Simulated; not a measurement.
**NaGe+ (triplet): correlated methods under varied settings at distance Ge1–Na2 = 2.882 Å**

Aim: run NaGe+ (triplet) at one geometry under a spread of methods and options, and see what each costs and gives.

The runs use an electronic-structure code, Gaussian basis; the settings change from run to run.

53 further runs of the same task are left out: 29 for a known fault of the program, 18 that didn't finish, 6 set aside as unsound or not needed.

**1. What is computed**

The geometry derives from a PBE0/def2-TZVP stationary point (not a proven minimum). One bond is set to the value named and the two fragments are kept rigid. No spin-orbit coupling is included. The filled d shell of Ge may be among the frozen orbitals whatever the setting's name suggests; the logs give the count.

2 atoms, charge 1, spin multiplicity 3.

Atoms are counted from 1 here; the program's logs count them from 0.

No contacts short enough for the rule that draws bonds.

**2. CISDT/6-31G**

File in.yaml:

```yaml
crystal:
  periodic: [false, false, false]
  atoms:
    - {symbol: Ge, position_ang: [0.000000, 0.000000, 0.000000]}
    - {symbol: Na, position_ang: [0.000000, 0.000000, 2.882000]}
basis:
  gaussian: {orbitals: 6-31G}
total_charge: 1
magnetization: {spin_polarized: false, initial_magnetization: 2}
correlation: {active_space: {ras: {orbitals: [1, 2, 20], electrons: 4, max_holes: 3, max_particles: 3}, fixed_orbitals: true}}
scf: {lower_state_search: off}
output: {forces: true}
```

Run with:

```bash
$ dft run in.yaml --threads 1 --pin off --events-out ev --progress --plain --max-ram 2393MiB
```

The log of the run:

```text
Functional definition: HF
  name "HF"
  cite "Fock, Z. Phys. 61, 126 (1930) doi:10.1007/BF01340294"
  parent pbe
  exchange = exact_x
  correlation = 0
these checks for a lower state are left out or cut short: starts, cluster_reference, orbital_swaps, neighbouring_geometries, increment
382 factors; integrals over basis functions are off by at most 2.9e-4 eV
mean field evaluation 1: about -60862.4314 eV, gradient 7.9e0 eV
mean field evaluation 2: about -60862.4465 eV, gradient 7.9e0 eV
mean field evaluation 4: about -60862.6024 eV, gradient 5.7e-1 eV
mean field evaluation 8: about -60862.6067 eV, gradient 1.4e-1 eV
mean field -60862.60741526 eV, -2236.6595683537 hartree, gradient 7.6e-6 eV, S^2 2.000000; 0 other end points of the search recorded, 0 dependent functions left out
reference -60862.60741526 eV, -2236.6595683537 hartree; 22, 20 occupied and 20, 22 virtual orbitals, 382 factors
state -60863.36375208 eV, -2236.6873632192 hartree
the calculation of the forces begins
mean field evaluation 16: about -60862.6074 eV, gradient 7.6e-6 eV
Total energy: -60863.36375208 eV, -2236.6873632192 hartree
Atom 0 at     0.000000     0.000000     0.000000 Å, force     0.000000    -0.000000    -0.628840 eV/Å
Atom 1 at     0.000000     0.000000     2.882000 Å, force    -0.000000     0.000000     0.628840 eV/Å
Dipole moment:     0.000000    -0.000000     1.589136 e Å
Checks for a lower state left out: starts, cluster_reference, orbital_swaps, neighbouring_geometries, increment
```

It took 1.3 s on 1 thread of Arm Neoverse V1, shared host.

From the report: 7,260 determinants.

**3. CCSD on ROHF/def2-TZVP**

File in.yaml:

```yaml
crystal:
  periodic: [false, false, false]
  atoms:
    - {symbol: Ge, position_ang: [0.000000, 0.000000, 0.000000]}
    - {symbol: Na, position_ang: [0.000000, 0.000000, 2.882000]}
basis:
  gaussian: {orbitals: def2-TZVP}
total_charge: 1
magnetization: {spin_polarized: false, initial_magnetization: 2}
correlation: {method: ccsd, electrons: outside_noble_gas}
```

Same command.

The log of the run:

```text
Functional definition: HF
  name "HF"
  cite "Fock, Z. Phys. 61, 126 (1930) doi:10.1007/BF01340294"
  parent pbe
  exchange = exact_x
  correlation = 0
606 factors; integrals over basis functions are off by at most 1.1e-3 eV
mean field evaluation 1: about -60871.7259 eV, gradient 9.9e0 eV
mean field evaluation 2: about -60871.7298 eV, gradient 9.8e0 eV
mean field evaluation 4: about -60871.9017 eV, gradient 6.1e-1 eV
mean field evaluation 8: about -60871.9037 eV, gradient 5.8e-2 eV
mean field evaluation 16: about -60871.7259 eV, gradient 9.9e0 eV
mean field evaluation 32: about -60871.9038 eV, gradient 2.6e-6 eV
mean field evaluation 64: about -60871.8484 eV, gradient 1.0e0 eV
mean field evaluation 96: about -60871.9037 eV, gradient 6.4e-2 eV
mean field evaluation 128: about -60871.9038 eV, gradient 1.5e-3 eV
mean field evaluation 160: about -60871.9038 eV, gradient 7.2e-4 eV
mean field -60871.90382939 eV, -2237.0012052717 hartree, gradient 1.6e-6 eV, S^2 2.000000; 9 other end points of the search recorded, 0 dependent functions left out
mean field evaluation 192: about -60871.3895 eV, gradient 5.7e-1 eV
determinant -60871.90382939 eV, -2237.0012052717 hartree, with singles and doubles -60873.78237600 eV, -2237.0702405864 hartree
determinant -60871.22202185 eV, -2236.9761493069 hartree, with singles and doubles -60873.14663446 eV, -2237.0468775156 hartree
19 core orbitals not correlated: weight in the atoms' cores, before any rotation towards them, 1.000 or more for the frozen orbitals, at most 0.000 for the correlated occupied ones
reference -60871.90382939 eV, -2237.0012052717 hartree; 3, 1 occupied and 58, 60 virtual orbitals, 606 factors
second order -1.39274467 eV of doubles, -0.05723777 eV of singles
cycle   1  -1.83575296 eV  change   -1.1e-1 eV  update   1.4e-2
cycle   2  -1.83876716 eV  change   -3.0e-3 eV  update   3.3e-3
cycle   3  -1.84033858 eV  change   -1.6e-3 eV  update   9.0e-4
cycle   4  -1.84057532 eV  change   -2.4e-4 eV  update   2.3e-4
cycle   5  -1.84061055 eV  change   -3.5e-5 eV  update   9.4e-5
cycle   6  -1.84061465 eV  change   -4.1e-6 eV  update   3.1e-5
cycle   7  -1.84062201 eV  change   -7.4e-6 eV  update   1.1e-5
cycle   8  -1.84062498 eV  change   -3.0e-6 eV  update   4.2e-6
Total energy: -60873.74445437 eV, -2237.0688469921 hartree
```

Run time: 7.5 s. Hardware: 1 thread of Arm Neoverse V1, shared host.

From the report: correlation -1.8406 eV; T1 0.021; largest double amplitude 0.08.

**4. CISD/6-31G***

File in.yaml:

```yaml
crystal:
  periodic: [false, false, false]
  atoms:
    - {symbol: Ge, position_ang: [0.000000, 0.000000, 0.000000]}
    - {symbol: Na, position_ang: [0.000000, 0.000000, 2.882000]}
basis:
  gaussian: {orbitals: "6-31G*"}
total_charge: 1
magnetization: {spin_polarized: false, initial_magnetization: 2}
correlation: {active_space: {ras: {orbitals: [1, 2, 32], electrons: 4, max_holes: 2, max_particles: 2}, fixed_orbitals: true}}
```

Same command.

The log of the run:

```text
Functional definition: HF
  name "HF"
  cite "Fock, Z. Phys. 61, 126 (1930) doi:10.1007/BF01340294"
  parent pbe
  exchange = exact_x
  correlation = 0
469 factors; integrals over basis functions are off by at most 9.6e-4 eV
mean field evaluation 1: about -60863.7094 eV, gradient 9.4e0 eV
mean field evaluation 2: about -60863.7207 eV, gradient 9.4e0 eV
mean field evaluation 4: about -60863.9006 eV, gradient 5.5e-1 eV
mean field evaluation 8: about -60863.9030 eV, gradient 1.2e-3 eV
mean field evaluation 16: about -60863.9030 eV, gradient 2.1e-3 eV
mean field evaluation 32: about -60863.2636 eV, gradient 4.6e-1 eV
mean field evaluation 64: about -60863.2019 eV, gradient 2.0e-3 eV
mean field -60863.90298189 eV, -2236.7071795494 hartree, gradient 6.2e-6 eV, S^2 2.000000; 10 other end points of the search recorded, 0 dependent functions left out
reference -60863.90298189 eV, -2236.7071795494 hartree; 22, 20 occupied and 32, 34 virtual orbitals, 469 factors
state -60865.51380208 eV, -2236.7663760995 hartree
Total energy: -60865.51380208 eV, -2236.7663760995 hartree
```

Wall time 2.1 s (1 thread of Arm Neoverse V1, shared host).

From the report: 3,652 determinants.

**5. CISD/STO-3G**

File in.yaml:

```yaml
crystal:
  periodic: [false, false, false]
  atoms:
    - {symbol: Ge, position_ang: [0.000000, 0.000000, 0.000000]}
    - {symbol: Na, position_ang: [0.000000, 0.000000, 2.882000]}
basis:
  gaussian: {orbitals: STO-3G}
total_charge: 1
magnetization: {spin_polarized: false, initial_magnetization: 2}
correlation: {active_space: {ras: {orbitals: [20, 2, 5], electrons: 42, max_holes: 2, max_particles: 2}, fixed_orbitals: true}}
accuracy: high
scf: {lower_state_search: off}
output: {forces: true}
```

Same command.

The log of the run:

```text
Functional definition: HF
  name "HF"
  cite "Fock, Z. Phys. 61, 126 (1930) doi:10.1007/BF01340294"
  parent pbe
  exchange = exact_x
  correlation = 0
these checks for a lower state are left out or cut short: starts, cluster_reference, orbital_swaps, neighbouring_geometries, increment
353 factors; integrals over basis functions are off by at most 1.1e-8 eV
mean field evaluation 1: about -60176.4708 eV, gradient 8.0e0 eV
mean field evaluation 2: about -60176.4834 eV, gradient 8.0e0 eV
mean field evaluation 4: about -60176.7473 eV, gradient 4.8e-1 eV
mean field evaluation 8: about -60176.7526 eV, gradient 2.3e-4 eV
mean field -60176.75259278 eV, -2211.4548685168 hartree, gradient 1.1e-8 eV, S^2 2.000000; 0 other end points of the search recorded, 0 dependent functions left out
reference -60176.75259278 eV, -2211.4548685168 hartree; 22, 20 occupied and 5, 7 virtual orbitals, 353 factors
state -60178.20313670 eV, -2211.5081750228 hartree
the calculation of the forces begins
Total energy: -60178.20313670 eV, -2211.5081750228 hartree
Atom 0 at     0.000000     0.000000     0.000000 Å, force    -0.000000    -0.000000     0.752202 eV/Å
Atom 1 at     0.000000     0.000000     2.882000 Å, force     0.000000     0.000000    -0.752202 eV/Å
Dipole moment:    -0.000000     0.000000     1.709924 e Å
Checks for a lower state left out: starts, cluster_reference, orbital_swaps, neighbouring_geometries, increment
```

Wall time 2.4 s (1 thread of Arm Neoverse V1, shared host).

From the report: 22,504 determinants.

**6. BCCD on UHF/def2-SVPD**

File in.yaml:

```yaml
crystal:
  periodic: [false, false, false]
  atoms:
    - {symbol: Ge, position_ang: [0.000000, 0.000000, 0.000000]}
    - {symbol: Na, position_ang: [0.000000, 0.000000, 2.882000]}
basis:
  gaussian: {orbitals: def2-SVPD}
total_charge: 1
magnetization: {spin_polarized: true, initial_magnetization: 2}
correlation: {method: bccd, electrons: outside_noble_gas}
```

The command is unchanged.

The log of the run:

```text
Functional definition: HF
  name "HF"
  cite "Fock, Z. Phys. 61, 126 (1930) doi:10.1007/BF01340294"
  parent pbe
  exchange = exact_x
  correlation = 0
525 factors; integrals over basis functions are off by at most 5.3e-4 eV
mean field evaluation 1: about -60863.0027 eV, gradient 7.4e0 eV
mean field evaluation 2: about -60863.0107 eV, gradient 7.4e0 eV
mean field evaluation 4: about -60863.2893 eV, gradient 7.4e-1 eV
mean field evaluation 8: about -60863.2973 eV, gradient 8.2e-4 eV
mean field evaluation 16: about -60862.6129 eV, gradient 5.9e0 eV
mean field evaluation 32: about -60862.6432 eV, gradient 2.5e-5 eV
mean field evaluation 64: about -60863.2957 eV, gradient 3.7e-1 eV
mean field evaluation 96: about -60863.2973 eV, gradient 3.6e-3 eV
mean field evaluation 128: about -60862.6412 eV, gradient 1.6e-1 eV
mean field evaluation 160: about -60863.2964 eV, gradient 1.6e-1 eV
mean field -60863.29733477 eV, -2236.6849224281 hartree, gradient 2.3e-6 eV, S^2 2.010476; 9 other end points of the search recorded, 0 dependent functions left out
determinant -60863.29733477 eV, -2236.6849224281 hartree, with singles and doubles -60864.88819492 eV, -2236.7433854602 hartree
determinant -60862.64315794 eV, -2236.6608818732 hartree, with singles and doubles -60864.27643905 eV, -2236.7209038466 hartree
19 core orbitals not correlated: weight in the atoms' cores, before any rotation towards them, 1.000 or more for the frozen orbitals, at most 0.000 for the correlated occupied ones
reference -60863.29733477 eV, -2236.6849224281 hartree; 3, 1 occupied and 34, 36 virtual orbitals, 525 factors
second order -1.14277138 eV of doubles, -0.00000000 eV of singles
cycle   1  -1.57740842 eV  change   -3.3e-2 eV  update   1.0e-2
cycle   2  -1.57719293 eV  change    2.2e-4 eV  update   3.2e-3
cycle   3  -1.57808262 eV  change   -8.9e-4 eV  update   1.0e-3
cycle   4  -1.57838245 eV  change   -3.0e-4 eV  update   3.3e-4
cycle   5  -1.57844218 eV  change   -6.0e-5 eV  update   1.3e-4
cycle   6  -1.57845550 eV  change   -1.3e-5 eV  update   4.6e-5
cycle   7  -1.57846059 eV  change   -5.1e-6 eV  update   1.7e-5
cycle   8  -1.57845935 eV  change    1.2e-6 eV  update   5.8e-6
cycle   9  -1.57845783 eV  change    1.5e-6 eV  update   1.8e-6
Total energy: -60864.87579260 eV, -2236.7429296836 hartree
```

Wall time 3.4 s (1 thread of Arm Neoverse V1, shared host).

From the report: ⟨S²⟩ of the determinant 2.010 (pure triplet: 2.00); correlation -1.5785 eV; largest double amplitude 0.08.

**7. BCCD on UHF/6-31G**

Changes to in.yaml since step 6:

```diff
@@ -6,3 +6,3 @@
 basis:
-  gaussian: {orbitals: def2-SVPD}
+  gaussian: {orbitals: 6-31G}
 total_charge: 1
@@ -10 +10,2 @@
 correlation: {method: bccd, electrons: outside_noble_gas}
+scf: {lower_state_search: off}
```

Launched as before.

The log of the run:

```text
Functional definition: HF
  name "HF"
  cite "Fock, Z. Phys. 61, 126 (1930) doi:10.1007/BF01340294"
  parent pbe
  exchange = exact_x
  correlation = 0
these checks for a lower state are left out or cut short: stability, starts, cluster_reference, orbital_swaps, neighbouring_geometries, increment
382 factors; integrals over basis functions are off by at most 2.9e-4 eV
mean field evaluation 1: about -60862.4097 eV, gradient 6.5e0 eV
mean field evaluation 2: about -60862.4267 eV, gradient 6.5e0 eV
mean field evaluation 4: about -60862.6212 eV, gradient 6.0e-1 eV
mean field evaluation 8: about -60862.6293 eV, gradient 1.9e-3 eV
mean field -60862.62928304 eV, -2236.6603719799 hartree, gradient 7.2e-6 eV, S^2 2.002158; 0 other end points of the search recorded, 0 dependent functions left out
19 core orbitals not correlated: weight in the atoms' cores, before any rotation towards them, 1.000 or more for the frozen orbitals, at most 0.000 for the correlated occupied ones
reference -60862.62928304 eV, -2236.6603719799 hartree; 3, 1 occupied and 20, 22 virtual orbitals, 382 factors
second order -0.49549558 eV of doubles, -0.00000000 eV of singles
cycle   1  -0.64326845 eV  change   -1.5e-1 eV  update   4.0e-2
cycle   2  -0.72917331 eV  change   -8.6e-2 eV  update   1.8e-2
cycle   3  -0.72972092 eV  change   -5.5e-4 eV  update   4.4e-3
cycle   4  -0.73087728 eV  change   -1.2e-3 eV  update   1.5e-3
cycle   5  -0.73067184 eV  change    2.1e-4 eV  update   3.3e-4
cycle   6  -0.73060214 eV  change    7.0e-5 eV  update   1.1e-4
cycle   7  -0.73064503 eV  change   -4.3e-5 eV  update   2.5e-5
cycle   8  -0.73063564 eV  change    9.4e-6 eV  update   7.6e-6
cycle   9  -0.73063459 eV  change    1.1e-6 eV  update   1.8e-6
Total energy: -60863.35991763 eV, -2236.6872223058 hartree
Checks for a lower state left out: stability, starts, cluster_reference, orbital_swaps, neighbouring_geometries, increment
```

Run time: 0.6 s. Hardware: 1 thread of Arm Neoverse V1, shared host.

From the report: ⟨S²⟩ of the determinant 2.002 (pure triplet: 2.00); correlation -0.7306 eV; largest double amplitude 0.09.

(Continued in part 2 of 2.)
